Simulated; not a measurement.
# The tungsten atom (quintet): density functionals in def2-QZVPP

What do functionals of several rungs give for the tungsten atom (quintet)?

Method: def2-QZVPP, all electrons in the functionals, frozen cores in the correlation of double hybrids and RPA; program: unnamed code, Gaussian basis.

Plan: SPW92, PBE, BLYP, revPBE, r2SCAN, B97M-V, PBE0, B3LYP, r2SCANh, r2SCAN0, BHLYP, CAM-B3LYP, wB97X-V, wB97M-V, HSE06, B2PLYP, PBE-QIDH.

## (1) The atom

A free atom, in its lowest state of this spin that the program finds. No spin-orbit coupling is included. Elements past krypton take def2 core potentials.

1 atom, charge 0, spin multiplicity 5.

No dispersion term is added; B97M-V, wB97X-V, wB97M-V hold VV10 nonlocal correlation. B3LYP takes the VWN-RPA correlation. HSE06 is the plane-wave form.

## (2) SPW92 (unrestricted)

in.yaml reads:

```yaml
crystal:
  periodic: [false, false, false]
  atoms:
    - {symbol: W, position_ang: [0.000000, 0.000000, 0.000000]}
basis:
  gaussian: {orbitals: "def2-QZVPP.json"}
magnetization: {spin_polarized: true, initial_magnetization: 4}
hamiltonian: {xc: {name: SPW92}}
```

On the command line:

```console
$ dft run in.yaml --threads 1 --pin off --events-out ev --progress --plain --max-ram 2611MiB
```

What it wrote:

```text
Functional definition: SPW92
  name "SPW92"
  cite "Dirac, Proc. Camb. Phil. Soc. 26, 376 (1930) doi:10.1017/S0305004100016108"
  cite "Slater, Phys. Rev. 81, 385 (1951) doi:10.1103/PhysRev.81.385"
  cite "Perdew & Wang, Phys. Rev. B 45, 13244 (1992) doi:10.1103/PhysRevB.45.13244"
  exchange = slater_x
  correlation = pw_c
419 factors; their error is unknown
mean field evaluation 1: about -1816.5910 eV, gradient 7.4e0 eV
mean field evaluation 2: about -1816.2878 eV, gradient 1.1e1 eV
mean field evaluation 4: about -1816.6515 eV, gradient 6.0e0 eV
mean field evaluation 8: about -1816.8060 eV, gradient 3.7e0 eV
mean field evaluation 16: about -1816.9259 eV, gradient 2.2e-4 eV
mean field evaluation 32: about -1816.9259 eV, gradient 1.5e-2 eV
mean field evaluation 64: about -1816.8969 eV, gradient 6.1e-1 eV
mean field evaluation 96: about -1814.3522 eV, gradient 9.6e0 eV
mean field evaluation 128: about -1814.9072 eV, gradient 6.5e-1 eV
mean field evaluation 160: about -1816.9252 eV, gradient 6.1e-2 eV
mean field -1816.92588105 eV, -66.7707945721 hartree, gradient 1.8e-5 eV, S^2 6.168152; 9 other end points of the search recorded, 0 dependent functions left out
reference -1816.92590818 eV, -66.7707955690 hartree; 9, 5 occupied and 72, 76 virtual orbitals, 419 factors
Total energy: -1816.92590818 eV, -66.7707955690 hartree
```

Run time: 7 s. Hardware: 1 thread of Intel Xeon, shared host.

From the report: ⟨S²⟩ of the determinant 6.168 (pure quintet: 6.00).

## (3) PBE (unrestricted)

Edit in.yaml of step 2 so:

```diff
@@ -7,2 +7,3 @@
 magnetization: {spin_polarized: true, initial_magnetization: 4}
-hamiltonian: {xc: {name: SPW92}}
+hamiltonian: {xc: {name: PBE}}
+output: {orbitals: {seedname: orbitals}}
```

Same command.

What it wrote (excerpt; [...] marks lines left out):

```text
Functional definition: PBE
  name "PBE"
  cite "Perdew, Burke & Ernzerhof, Phys. Rev. Lett. 77, 3865 (1996) doi:10.1103/PhysRevLett.77.3865"
  parent pbe
[...]
419 factors; their error is unknown
[...]
mean field -1821.83812623 eV, -66.9513162525 hartree, gradient 1.8e-5 eV, S^2 6.442154; 12 other end points of the search recorded, 0 dependent functions left out
reference -1821.83815513 eV, -66.9513173149 hartree; 9, 5 occupied and 72, 76 virtual orbitals, 419 factors
Total energy: -1821.83815513 eV, -66.9513173149 hartree
```

It took 14 s on 1 thread of Intel Xeon, shared host.

From the report: ⟨S²⟩ of the determinant 6.442 (pure quintet: 6.00).

## (4) BLYP (unrestricted)

Edit in.yaml of step 3 so:

```diff
@@ -7,3 +7,2 @@
 magnetization: {spin_polarized: true, initial_magnetization: 4}
-hamiltonian: {xc: {name: PBE}}
-output: {orbitals: {seedname: orbitals}}
+hamiltonian: {xc: {name: BLYP}}
```

The command is unchanged.

What it wrote (excerpt; [...] marks lines left out):

```text
Functional definition: BLYP
  name "BLYP"
  cite "Becke, Phys. Rev. A 38, 3098 (1988) doi:10.1103/PhysRevA.38.3098"
  cite "Lee, Yang & Parr, Phys. Rev. B 37, 785 (1988) doi:10.1103/PhysRevB.37.785"
[...]
419 factors; their error is unknown
[...]
mean field -1820.63289766 eV, -66.9070249197 hartree, gradient 1.6e-5 eV, S^2 6.217292; 18 other end points of the search recorded, 0 dependent functions left out
reference -1820.63309647 eV, -66.9070322260 hartree; 9, 5 occupied and 72, 76 virtual orbitals, 419 factors
Total energy: -1820.63309647 eV, -66.9070322260 hartree
```

Run time: 22 s. Hardware: 1 thread of Intel Xeon, shared host.

From the report: ⟨S²⟩ of the determinant 6.217 (pure quintet: 6.00).

## (5) revPBE (unrestricted)

Edit in.yaml of step 4 so:

```diff
@@ -7,2 +7,2 @@
 magnetization: {spin_polarized: true, initial_magnetization: 4}
-hamiltonian: {xc: {name: BLYP}}
+hamiltonian: {xc: {name: revPBE}}
```

Same command.

What it wrote (excerpt; [...] marks lines left out):

```text
Functional definition: revPBE
  name "revPBE"
  cite "Zhang & Yang, Phys. Rev. Lett. 80, 890 (1998) doi:10.1103/PhysRevLett.80.890"
  cite "Perdew, Burke & Ernzerhof, Phys. Rev. Lett. 77, 3865 (1996) doi:10.1103/PhysRevLett.77.3865"
[...]
419 factors; their error is unknown
[...]
mean field -1823.01428991 eV, -66.9945394706 hartree, gradient 9.5e-6 eV, S^2 6.517101; 10 other end points of the search recorded, 0 dependent functions left out
reference -1823.01432578 eV, -66.9945407890 hartree; 9, 5 occupied and 72, 76 virtual orbitals, 419 factors
Total energy: -1823.01432578 eV, -66.9945407890 hartree
```

Wall time 13 s (1 thread of Intel Xeon, shared host).

From the report: ⟨S²⟩ of the determinant 6.517 (pure quintet: 6.00). The determinant is far from a pure spin state, so its energy mixes those of several spin states (harmless only where they are near-degenerate, as at dissociation).

## (6) r2SCAN (unrestricted)

Edit in.yaml of step 5 so:

```diff
@@ -7,2 +7,2 @@
 magnetization: {spin_polarized: true, initial_magnetization: 4}
-hamiltonian: {xc: {name: revPBE}}
+hamiltonian: {xc: {name: r2SCAN}}
```

The command is unchanged.

What it wrote (excerpt; [...] marks lines left out):

```text
Functional definition: r2SCAN
  name "r2SCAN"
  cite "Furness, Kaplan, Ning, Perdew & Sun, J. Phys. Chem. Lett. 11, 8208 (2020) doi:10.1021/acs.jpclett.0c02405"
  cite "Furness, Kaplan, Ning, Perdew & Sun, J. Phys. Chem. Lett. 11, 9248 (2020) doi:10.1021/acs.jpclett.0c03077"
  parent r2scan
[...]
419 factors; their error is unknown
[...]
mean field -1822.07647755 eV, -66.9600755023 hartree, gradient 9.7e-6 eV, S^2 6.639782; 7 other end points of the search recorded, 0 dependent functions left out
reference -1822.07649997 eV, -66.9600763261 hartree; 9, 5 occupied and 72, 76 virtual orbitals, 419 factors
Total energy: -1822.07649997 eV, -66.9600763261 hartree
```

Wall time 29 s (1 thread of Intel Xeon, shared host).

From the report: ⟨S²⟩ of the determinant 6.640 (pure quintet: 6.00). The determinant is far from a pure spin state, so its energy mixes those of several spin states (harmless only where they are near-degenerate, as at dissociation).

## (7) B97M-V (unrestricted)

Edit in.yaml of step 6 so:

```diff
@@ -7,2 +7,2 @@
 magnetization: {spin_polarized: true, initial_magnetization: 4}
-hamiltonian: {xc: {name: r2SCAN}}
+hamiltonian: {xc: {name: B97M-V}}
```

The command is unchanged.

What it wrote (excerpt; [...] marks lines left out):

```text
Functional definition: B97M-V
  name "B97M-V"
  cite "Mardirossian & Head-Gordon, J. Chem. Phys. 142, 074111 (2015) doi:10.1063/1.4907719"
  cite "Becke, J. Chem. Phys. 107, 8554 (1997) doi:10.1063/1.475007"
  cite "Vydrov & Van Voorhis, J. Chem. Phys. 133, 244103 (2010) doi:10.1063/1.3521275"
  # Of w^i u^j: cxij and so on, Table III.
[...]
  gx(w, u) = cx00 + cx01*u + cx02*u^2 + (cx10 + cx11*u)*w
  gss(w, u) = css00 + css02*u^2 + css10*w + (css32*w^3 + css42*w^4)*u^2
  gos(w, u) = cos00 + cos01*u + cos03*u^3 + cos10*w + cos32*w^3*u^2
[...]
      + integral(e_c_pw_mod_opposite_spin*gos(b97_w_opposite, b97_u_opposite)) + vv10(b, c)
419 factors; their error is unknown
[...]
mean field -1820.87438178 eV, -66.9158992974 hartree, gradient 8.0e-6 eV, S^2 6.199782; 11 other end points of the search recorded, 0 dependent functions left out
reference -1820.87442276 eV, -66.9159008033 hartree; 9, 5 occupied and 72, 76 virtual orbitals, 419 factors
Total energy: -1820.87442276 eV, -66.9159008033 hartree
```

It took 35 s on 1 thread of Intel Xeon, shared host; peak memory 0.27 GiB.

From the report: ⟨S²⟩ of the determinant 6.200 (pure quintet: 6.00).

## (8) PBE0 (unrestricted)

Edit in.yaml of step 7 so:

```diff
@@ -7,2 +7,3 @@
 magnetization: {spin_polarized: true, initial_magnetization: 4}
-hamiltonian: {xc: {name: B97M-V}}
+hamiltonian: {xc: {name: PBE0}}
+output: {orbitals: {seedname: orbitals}}
```

Same command.

What it wrote (excerpt; [...] marks lines left out):

```text
Functional definition: PBE0
  name "PBE0"
  cite "Adamo & Barone, J. Chem. Phys. 110, 6158 (1999) doi:10.1063/1.478522"
  cite "Perdew, Burke & Ernzerhof, Phys. Rev. Lett. 77, 3865 (1996) doi:10.1103/PhysRevLett.77.3865"
  parent pbe
[...]
474 factors; their error is unknown
[...]
mean field -1820.75944797 eV, -66.9116755577 hartree, gradient 7.4e-6 eV, S^2 6.406608; 18 other end points of the search recorded, 0 dependent functions left out
reference -1820.75946972 eV, -66.9116763571 hartree; 9, 5 occupied and 72, 76 virtual orbitals, 474 factors
Total energy: -1820.75946972 eV, -66.9116763571 hartree
```

Wall time 12 s (1 thread of Intel Xeon, shared host).

From the report: ⟨S²⟩ of the determinant 6.407 (pure quintet: 6.00).

## (9) B3LYP (unrestricted)

Edit in.yaml of step 8 so:

```diff
@@ -7,3 +7,2 @@
 magnetization: {spin_polarized: true, initial_magnetization: 4}
-hamiltonian: {xc: {name: PBE0}}
-output: {orbitals: {seedname: orbitals}}
+hamiltonian: {xc: {name: B3LYP}}
```

The command is unchanged.

What it wrote (excerpt; [...] marks lines left out):

```text
Functional definition: B3LYP
  name "B3LYP"
  cite "Stephens, Devlin, Chabalowski & Frisch, J. Phys. Chem. 98, 11623 (1994) doi:10.1021/j100096a001"
  cite "Becke, Phys. Rev. A 38, 3098 (1988) doi:10.1103/PhysRevA.38.3098"
  cite "Lee, Yang & Parr, Phys. Rev. B 37, 785 (1988) doi:10.1103/PhysRevB.37.785"
  cite "Vosko, Wilk & Nusair, Can. J. Phys. 58, 1200 (1980) doi:10.1139/p80-159"
[...]
456 factors; their error is unknown
[...]
mean field -1821.72187706 eV, -66.9470441744 hartree, gradient 6.4e-6 eV, S^2 6.180800; 18 other end points of the search recorded, 0 dependent functions left out
reference -1821.72202679 eV, -66.9470496771 hartree; 9, 5 occupied and 72, 76 virtual orbitals, 456 factors
Total energy: -1821.72202679 eV, -66.9470496771 hartree
```

Wall time 15 s (1 thread of Intel Xeon, shared host).

From the report: ⟨S²⟩ of the determinant 6.181 (pure quintet: 6.00).

## (10) r2SCANh (unrestricted)

Edit in.yaml of step 9 so:

```diff
@@ -7,2 +7,2 @@
 magnetization: {spin_polarized: true, initial_magnetization: 4}
-hamiltonian: {xc: {name: B3LYP}}
+hamiltonian: {xc: {name: r2SCANh}}
```

Launched as before.

What it wrote (excerpt; [...] marks lines left out):

```text
Functional definition: r2SCANh
  name "r2SCANh"
  cite "Bursch, Neugebauer, Ehlert & Grimme, J. Chem. Phys. 156, 134105 (2022) doi:10.1063/5.0086040"
  cite "Furness, Kaplan, Ning, Perdew & Sun, J. Phys. Chem. Lett. 11, 8208 (2020) doi:10.1021/acs.jpclett.0c02405"
  cite "Furness, Kaplan, Ning, Perdew & Sun, J. Phys. Chem. Lett. 11, 9248 (2020) doi:10.1021/acs.jpclett.0c03077"
  parent r2scan
[...]
419 factors; their error is unknown
[...]
mean field -1821.55124120 eV, -66.9407734222 hartree, gradient 3.3e-5 eV, S^2 6.614400; 9 other end points of the search recorded, 0 dependent functions left out
reference -1821.55126154 eV, -66.9407741699 hartree; 9, 5 occupied and 72, 76 virtual orbitals, 419 factors
Total energy: -1821.55126154 eV, -66.9407741699 hartree
```

Wall time 18 s (1 thread of Intel Xeon, shared host).

From the report: ⟨S²⟩ of the determinant 6.614 (pure quintet: 6.00). The determinant is far from a pure spin state, so its energy mixes those of several spin states (harmless only where they are near-degenerate, as at dissociation).

(Part 1 of 2 ends here.)
